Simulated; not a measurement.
# LaHg3 (P-6m2): reference runs

How does LaHg3 come out in PBE? The cell is run as given and disturbed.

Program: an electronic-structure code. These are calculated values, not measurements. Logs are shortened: lines on timing, memory, paths and dates and some standing lists are left out, and cuts for length are marked.

## Step 1: The crystal as given

It takes space group P-6m2 (No. 187, hexagonal). Conventional cell: a = 4.040 Å, b = 4.040 Å, c = 8.548 Å, α = 90.00°, β = 90.00°, γ = 120.00°. Around Hg (site symmetry 3m) lie 3 Hg at 3.07 Å and 3 La at 3.26 Å. Hg (site symmetry -6m2) has 6 Hg at 3.07 Å as nearest neighbours. Around La (site symmetry -6m2) lie 6 Hg at 3.26 Å.

The cell comes from a database or a generator and needn't be the stable form of this composition.

## Step 2: Single point, PBE

input.yaml reads:

```yaml
crystal:
  lattice:
    - [4.0404138564, 0.0, 0.0]
    - [-2.0202069282, 3.4991010415, 0.0]
    - [0.0, 0.0, 8.548341]
  atoms:
    - { symbol: Hg, position: [0.3333333333, 0.6666666667, 0.233265] }
    - { symbol: Hg, position: [0.3333333333, 0.6666666667, 0.766735] }
    - { symbol: Hg, position: [0.0, 0.0, 0.0] }
    - { symbol: La, position: [0.0, 0.0, 0.5] }
hamiltonian:
  xc: pbe
  pseudopotentials: { kind: paw }
kpoints:
  mp_grid: { grid: [8, 8, 3] }
scf:
  occupations: { method: fermi_dirac, width: 0.05 }
output:
  forces: true
  stress: true
  eigenvalues: true
```

Potentials or basis: built-in PAW.

Launch:

```bash
$ dft run input.yaml --threads 2 --pin off --max-ram 5120MiB --backend cpu --events-out ev --progress --plain --runs-dir out
```

Log:

```text
Warning: RAYON_NUM_THREADS=2 ignored (pool sized by the plan → 2); use --threads N
Engine: dft, x86_64-unknown-linux-gnu
Pseudopotentials: kind: paw
Pseudopotential: Hg, paw, valence charge 20, recommended cutoff 420 eV (normal), Hg.paw
Pseudopotential: La, paw, valence charge 11, recommended cutoff 420 eV (normal), La.paw
Functional definition: PBE
  parameter kappa = 0.804
  parameter beta = 0.06672455060314922
  exchange = pbe_x(kappa = kappa, mu = beta*pi^2/3)
  correlation = pbe_c(beta = beta)
Crystal: 4 atoms, lattice volume = 120.855 Å³
Basis set: ecut = 420 eV, 2381 PW (Γ), exchange–correlation on 60×60×120 points (8 copies of the dense FFT grid, shifted against one another)
Bands: 43, of which v1, the nominal top of the filled ones, is band 36 counted from 1 (35 counted from 0)
Symmetry: 12 space group operations
Space group: P-6m2 (ITA 187), of the structure as read, at distance tolerance 4.9e-5 Å
k-points: 20 of 192 (time reversal used)
Non-local potential: Hg, projectors of the file, l = 0: 3, l = 1: 2, l = 2: 2, l = 3: 1
Non-local potential: La, projectors of the file, l = 0: 3, l = 1: 2, l = 2: 2, l = 3: 3
PAW form: soft (Blöchl's): semilocal exchange-correlation on the pseudo side does not see the compensation charge
PAW one-centre angular grid: Hg, 590 points (default); XC on 64 Gauss nodes
PAW one-centre angular grid: La, 590 points (default); XC on 64 Gauss nodes
Initial density: superposition of atomic densities (neutral atoms: chi_scale 0, normalization atom), corrected by the library's trained network
Initial wavefunctions: pseudopotential atomic-orbital guess
Functional: x = pbe(κ = 0.804, μ = 0.2195149727645171), c = pbe(β = 0.06672455060314922)
SCF iter   1: F=—  HF=-47691.252744 eV  |F-HF|=—  |Δ(HF+E_count)|=         —  Δρ=2.78e-3  dr2=4.14e-2  ethr=1.77e-3  ⟨swp⟩=6.0  Hψ=2744  notcnv=0
preconditioner: auto → Kerker (q_TF=auto, 2.497 Å⁻¹)  [metal: Δε(μ)=0.043 eV  Ē_g=8.733 eV  σ=0.050 eV  W_gap=0.21  n_scr=36 (ndim 8)  ℏωp=22.7 eV  f_vac=0.009  D(μ)=2.79/eV (n_scr^D=22)]
SCF iter   2: F=—  HF=-47691.251178 eV  |F-HF|=—  |Δ(HF+E_count)|=   1.57e-3  Δρ=1.74e-3  dr2=1.59e-2  ethr=5.83e-5  ⟨swp⟩=2.2  Hψ=1870  notcnv=0
SCF iter   3: F=—  HF=-47691.249804 eV  |F-HF|=—  |Δ(HF+E_count)|=   1.37e-3  Δρ=4.09e-4  dr2=4.39e-4  ethr=2.24e-5  ⟨swp⟩=2.1  Hψ=1112  notcnv=0
SCF iter   4: F=—  HF=-47691.249749 eV  |F-HF|=—  |Δ(HF+E_count)|=   5.49e-5  Δρ=2.04e-4  dr2=1.28e-4  ethr=6.19e-7  ⟨swp⟩=2.0  Hψ=1499  notcnv=0
SCF iter   5: F=—  HF=-47691.249735 eV  |F-HF|=—  |Δ(HF+E_count)|=   1.47e-5  Δρ=7.14e-5  dr2=1.19e-5  ethr=1.80e-7  ⟨swp⟩=2.0  Hψ=1080  notcnv=0
SCF iter   6: F=—  HF=-47691.249745 eV  |F-HF|=—  |Δ(HF+E_count)|=   1.07e-5  Δρ=2.34e-5  dr2=1.07e-6  ethr=1.68e-8  ⟨swp⟩=2.5  Hψ=1501  notcnv=0
SCF iter   7: F=—  HF=-47691.249746 eV  |F-HF|=—  |Δ(HF+E_count)|=   5.71e-7  Δρ=6.93e-6  dr2=1.11e-7  ethr=1.51e-9  ⟨swp⟩=2.4  Hψ=1384  notcnv=0
SCF iter   8: F=-47691.249746 eV  HF=-47691.249746 eV  |F-HF|=2.18e-10  |Δ(HF+E_count)|=   2.60e-8  Δρ=2.24e-6  dr2=9.89e-9  ethr=1.41e-10  ⟨swp⟩=5.5  Hψ=3504  notcnv=0
SCF 1 converged in 8 iterations: F = -47691.249746 eV  dr2 = 9.89e-9
SCF converged after 8 iterations
Free energy (F): -47691.249746 eV
Harris-Foulkes:  -47691.249746 eV  (|F-HF|=2.18e-10)
Internal energy: -47691.226666 eV  (E = F + TS)
E sigma→0 (E₀):  -47691.238206 eV
Entropy (-TS):   -0.023080 eV (-5.770 meV/atom)
Fermi energy:    11.899707 eV
--- Per-component energies (eV) ---
  E_band       = -1393.141361
  E_kinetic    = 2003.147016
  E_local      = -10104.255988  (includes V_loc(G=0)·N_el)
  E_nonlocal   = 309.808556
  E_hartree    = 4361.250306
  E_xc         = -800.879696
  E_vxc        = -934.658821  (∫ρ·V_xc dr)
  E_paw        = -35249.604810  (= ΣΔE_a)
  E_vpaw       = -1389.687903  (= ΣTr[D̂ρ^β])
  E_aug_tail   = 0.002757  (compensation charges beyond the density's cutoff)
  E_ewald      = -8210.694806
  E_smearing   = -0.023080  (= −TS)
  E_closure    = -0.000000  (closes the sum)
  Σ components = -47691.249746   (vs F -47691.249746, Δ=0.00e0)
--- Forces (eV/Å), atoms counted from 1 ---
  atom   1  Hg    -0.00000000     0.00000000    -0.00639865
  atom   2  Hg    -0.00000000     0.00000000     0.00639865
  atom   3  Hg     0.00000000     0.00000000     0.00000000
  atom   4  La     0.00000000    -0.00000000     0.00000000
  max |Σ_I F_I| component: 3.28e-16 eV/Å
--- Stress (GPa, compression-positive) ---
       -0.084807       0.000000       0.000000
        0.000000      -0.084807       0.000000
        0.000000       0.000000      -0.432822
  P = ⅓ Tr σ = -0.2008 GPa (-2.008 kbar)
--- Band table (eV; the first three rows and the last of 20) ---
  k-point 0: bands = ["-103.2718", "-103.2718", "-102.9858", "-51.7301", "-51.7299", "-51.6858", "-51.6858", "-51.6855", "-51.6855", "-51.4252", "-51.4248", "-51.4248", "-21.4070", "-5.2114", "-4.8079", "-4.8079", "4.1175", "4.2651", "4.3222", "4.3222", "4.4022", "4.4022", "4.7683", "4.8172", "4.8172", "4.8419", "4.8419", "5.3934", "5.5403", "5.5403", "5.7955", "5.7955", "6.8260", "8.3081", "12.1899", "12.9361", "12.9998", "13.1172", "13.1172", "13.2280", "13.2280", "13.3774", "13.3774"]
  k-point 1: bands = ["-103.2718", "-103.2718", "-102.9858", "-51.7302", "-51.7298", "-51.6858", "-51.6858", "-51.6855", "-51.6855", "-51.4252", "-51.4248", "-51.4248", "-21.4070", "-5.2122", "-4.8079", "-4.8079", "4.2339", "4.3144", "4.3144", "4.3864", "4.3954", "4.3954", "4.6939", "4.8065", "4.8065", "4.8820", "4.8820", "5.4337", "5.5346", "5.5346", "5.7850", "5.7850", "6.0444", "9.5340", "11.2588", "12.9440", "13.1364", "13.1364", "13.2238", "13.2238", "13.2329", "13.3775", "13.3775"]
  k-point 2: bands = ["-103.2718", "-103.2718", "-102.9858", "-51.7300", "-51.7299", "-51.6859", "-51.6858", "-51.6857", "-51.6855", "-51.4252", "-51.4249", "-51.4248", "-21.3994", "-5.1967", "-4.8968", "-4.8279", "4.2199", "4.3044", "4.3270", "4.3375", "4.4395", "4.4409", "4.7974", "4.8254", "4.8280", "4.8514", "4.8755", "5.4140", "5.5270", "5.5408", "5.6523", "5.7942", "7.0334", "8.6036", "12.1406", "12.7571", "12.8373", "13.1343", "13.1929", "13.2394", "13.2866", "13.3605", "13.3953"]
  k-point 19: bands = ["-103.2718", "-103.2718", "-102.9857", "-51.7304", "-51.7294", "-51.6868", "-51.6866", "-51.6861", "-51.6860", "-51.4252", "-51.4250", "-51.4250", "-21.3488", "-5.2780", "-5.1240", "-5.0997", "4.2582", "4.3867", "4.4341", "4.6188", "4.6634", "4.7179", "4.8124", "4.8267", "4.9038", "4.9847", "5.0483", "5.3451", "5.4648", "5.4881", "5.6518", "7.7479", "8.7184", "8.9722", "11.0613", "11.3801", "11.9309", "12.3412", "12.9909", "13.0618", "13.1277", "13.3202", "13.3529"]
```

It took 8.7 s on 2 threads of Intel Xeon at 2.50GHz (Skylake/Cascade Lake), shared host; peak memory 0.42 GiB.

Results:

| Item | Value |
| --- | --- |
| Free energy | -47691.2497 eV |
| Pressure | -0.2 GPa |
| Largest force | 0.006 eV/Å |
| Band gap on the k mesh | none (metal or under the smearing width) |

Forces on the atoms (eV/Å):
```
Hg   0.000  0.000 -0.006
Hg   0.000  0.000  0.006
Hg   0.000  0.000  0.000
La   0.000  0.000  0.000
```

The run has no spin-orbit coupling, so splittings on Hg, La are missing.

## Step 3: Single point, PBE (atoms moved at random, drawn with an rms of 0.05 Å)

input.yaml reads:

```yaml
crystal:
  lattice:
    - [4.0404138564, 0.0, 0.0]
    - [-2.0202069282, 3.4991010415, 0.0]
    - [0.0, 0.0, 8.548341]
  atoms:
    - { symbol: Hg, position: [0.32479, 0.662898, 0.237852] }
    - { symbol: Hg, position: [0.332727, 0.685964, 0.769022] }
    - { symbol: Hg, position: [0.002657, -0.003553, -0.001248] }
    - { symbol: La, position: [-0.000279, 0.011536, 0.498662] }
hamiltonian:
  xc: pbe
  pseudopotentials: { kind: paw }
kpoints:
  mp_grid: { grid: [8, 8, 3] }
scf:
  occupations: { method: fermi_dirac, width: 0.05 }
output:
  forces: true
  stress: true
  eigenvalues: true
```

Potentials or basis: built-in PAW.

Launch:

```bash
$ dft run input.yaml --threads 2 --pin off --max-ram 5120MiB --backend cpu --events-out ev --progress --plain --runs-dir out
```

Wall time 34 s (2 threads of Intel Xeon at 2.50GHz (Skylake/Cascade Lake), shared host); peak memory 0.64 GiB.

The run converged. Its results:

- Free energy: -47691.2377 eV
- Pressure: -0.1 GPa
- Largest force: 0.201 eV/Å
- Band gap on the k mesh: none (metal or under the smearing width)

Forces on the atoms (eV/Å):
```
Hg   0.018  0.071 -0.187
Hg   0.058 -0.068 -0.102
Hg  -0.066  0.054  0.113
La  -0.010 -0.057  0.175
```

Stress tensor (GPa, compression positive):
```
 0.05 -0.17 -0.03
-0.17 -0.05 -0.17
-0.03 -0.17 -0.28
```

Levels at points of the mesh, in eV from the Fermi level:
```csv
k point,band 31,band 32,band 33,band 34,band 35,band 36,band 37,band 38,band 39,band 40
"(0.00, 0.00, 0.00)",-6.14,-6.08,-5.08,-3.61,0.29,1.03,1.11,1.21,1.22,1.33
"(0.00, -0.50, 0.00)",-6.16,-4.49,-3.58,-3.09,-1.41,-0.70,0.97,1.27,1.28,1.29
"(-0.50, 0.00, 0.00)",-6.18,-4.49,-3.53,-3.12,-1.42,-0.73,0.99,1.27,1.28,1.29
"(-0.50, -0.50, 0.00)",-6.23,-4.43,-3.50,-3.26,-1.36,-0.73,0.99,1.28,1.28,1.29
```
